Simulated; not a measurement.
# Si7Ge: a line through a two-coordinate scan

An exercise on one series of results from a longer session: the logs are not shown, and one member is left open.

Program: an electronic-structure code. Level of theory: DFT PBE, scalar-relativistic, plane waves, PAW. These are calculated values, not measurements.

17 further runs of the same task are left out: 17 set aside as unsound or not needed. Runs told in other sessions of the task aren't counted.

**The system as given**

It takes space group P-43m (No. 215, cubic). The conventional cell has a = 5.500 Å, b = 5.500 Å, c = 5.500 Å, α = 90.00°, β = 90.00°, γ = 90.00°. Si (site symmetry 3m) is surrounded by 3 Si at 2.37 Å and 1 Ge at 2.41 Å. Si (site symmetry -42m) has 4 Si at 2.37 Å in its first shell of neighbours. Ge (site symmetry -43m) is surrounded by 4 Si at 2.41 Å.

Coordinates:

```cif
data_structure
_symmetry_space_group_name_H-M 'P-43m'
_symmetry_Int_Tables_number 215
_cell_length_a 5.5005
_cell_length_b 5.5005
_cell_length_c 5.5005
_cell_angle_alpha 90.000
_cell_angle_beta 90.000
_cell_angle_gamma 90.000
_cell_volume 166.42
loop_
_atom_site_label
_atom_site_type_symbol
_atom_site_symmetry_multiplicity
_atom_site_Wyckoff_symbol
_atom_site_fract_x
_atom_site_fract_y
_atom_site_fract_z
_atom_site_occupancy
Si1 Si 4 e 0.25290 0.25290 0.25290 1
Si2 Si 3 c 0.00000 0.50000 0.50000 1
Ge1 Ge 1 a 0.00000 0.00000 0.00000 1
```

It goes back to an entry of the Materials Project, which need not be the stable form.

This cell was relaxed beforehand with the same method: volume 20.80 Å³/atom, gap on the mesh 0.42 eV.

**Plan of the line**

The energy is mapped over volume and the cell's shape.

The axes are (1) volume per atom: 7 values from 17.47 to 24.13 Å³; (2) c/a of the conventional cell: 7 values from 0.886 to 1.128.

Nothing else is relaxed (fractional coordinates fixed). Energies count from the relaxed crystal. Points are written as (first, second).

Set-up of the first run:

Contents of input.yaml:

```yaml
crystal:
  lattice:
    - [4.9853854401, 0.0, 0.0]
    - [0.0, 4.9853854401, 0.0]
    - [0.0, 0.0, 5.6245118536]
  atoms:
    - { symbol: Si, position: [0.2529043757, 0.2529043757, 0.2529043757] }
    - { symbol: Si, position: [0.0, 0.5, 0.5] }
    - { symbol: Si, position: [0.5, 0.5, 0.0] }
    - { symbol: Si, position: [0.5, 0.0, 0.5] }
    - { symbol: Si, position: [0.7470956243, 0.2529043757, 0.7470956243] }
    - { symbol: Si, position: [0.7470956243, 0.7470956243, 0.2529043757] }
    - { symbol: Si, position: [0.2529043757, 0.7470956243, 0.7470956243] }
    - { symbol: Ge, position: [0.0, 0.0, 0.0] }
basis:
  ecutwfc: 420
kpoints:
  mp_grid: { grid: [8, 8, 8] }
hamiltonian:
  xc: pbe
  pseudopotentials: { kind: paw, paw: { folder: soft_1 } }
scf:
  occupations: { method: gaussian, width: 0.05 }
output:
  forces: true
  stress: true
  eigenvalues: true
```

Started as:

```
dft run input.yaml --threads 2 --pin off --max-ram 4096MiB --backend cpu --events-out ev --progress --plain --runs-dir out
```

Among the steps run: Point (17.47 Å³, 1.128); The run at (19.69 Å³, 1.128); Grid point (20.80 Å³, 1.128); Grid point (21.91 Å³, 1.128); Point (23.02 Å³, 1.128).

One of the session's tables, all rows but one given; the rest of the session is left out.

```
volume per atom (Å³)  energy (meV/atom)  slope (meV/atom per Å³)  pressure (GPa)  band gap on the k-mesh (eV)  largest force on an atom (eV/Å)
               17.47                246                     −129            20.6                        0.000                            0.078
               18.58                136                      −72            11.6                        0.000                            0.061
               19.69                 81                      −30             4.8                        0.000                            0.048
               20.80                  ?                        ?               ?                            ?                                ?
               21.91                 82                       26            −4.1                        0.029                            0.039
               23.02                121                       43            −7.0                        0.044                            0.038
               24.13                177                       56            −9.0                        0.000                            0.041
```

Q: Estimate the row for volume per atom (Å³) = 20.80 from the others.

Worked estimate for «energy (meV/atom)». A straight line through the neighbours (19.69, 81) and (21.91, 82) gives 81 + (82 − 81) × (20.80 − 19.69) / (21.91 − 19.69) = 82; a parabola fitted to 4 rows on both sides gives 66.

**Answer.** energy (meV/atom): 66; slope (meV/atom per Å³): 2; pressure (GPa): −0.3; band gap on the k-mesh (eV): 0.000; largest force on an atom (eV/Å): 0.042. In «energy (meV/atom)» the line misses by +16 and the parabola by +0.

Energies count from the relaxed crystal. Rows without a step come from runs not printed here or follow by symmetry. Slopes come from the forces (and the stress, where the cell changes), not from differences of energies.

Time and hardware: 6 of the runs behind this (inputs of 8 atoms) took 8.2 s to 7.1 min of wall time each (median 9.3 s), on 2 threads of Intel Xeon 6975P-C (Granite Rapids). The hosts were shared, and the program was a development build.
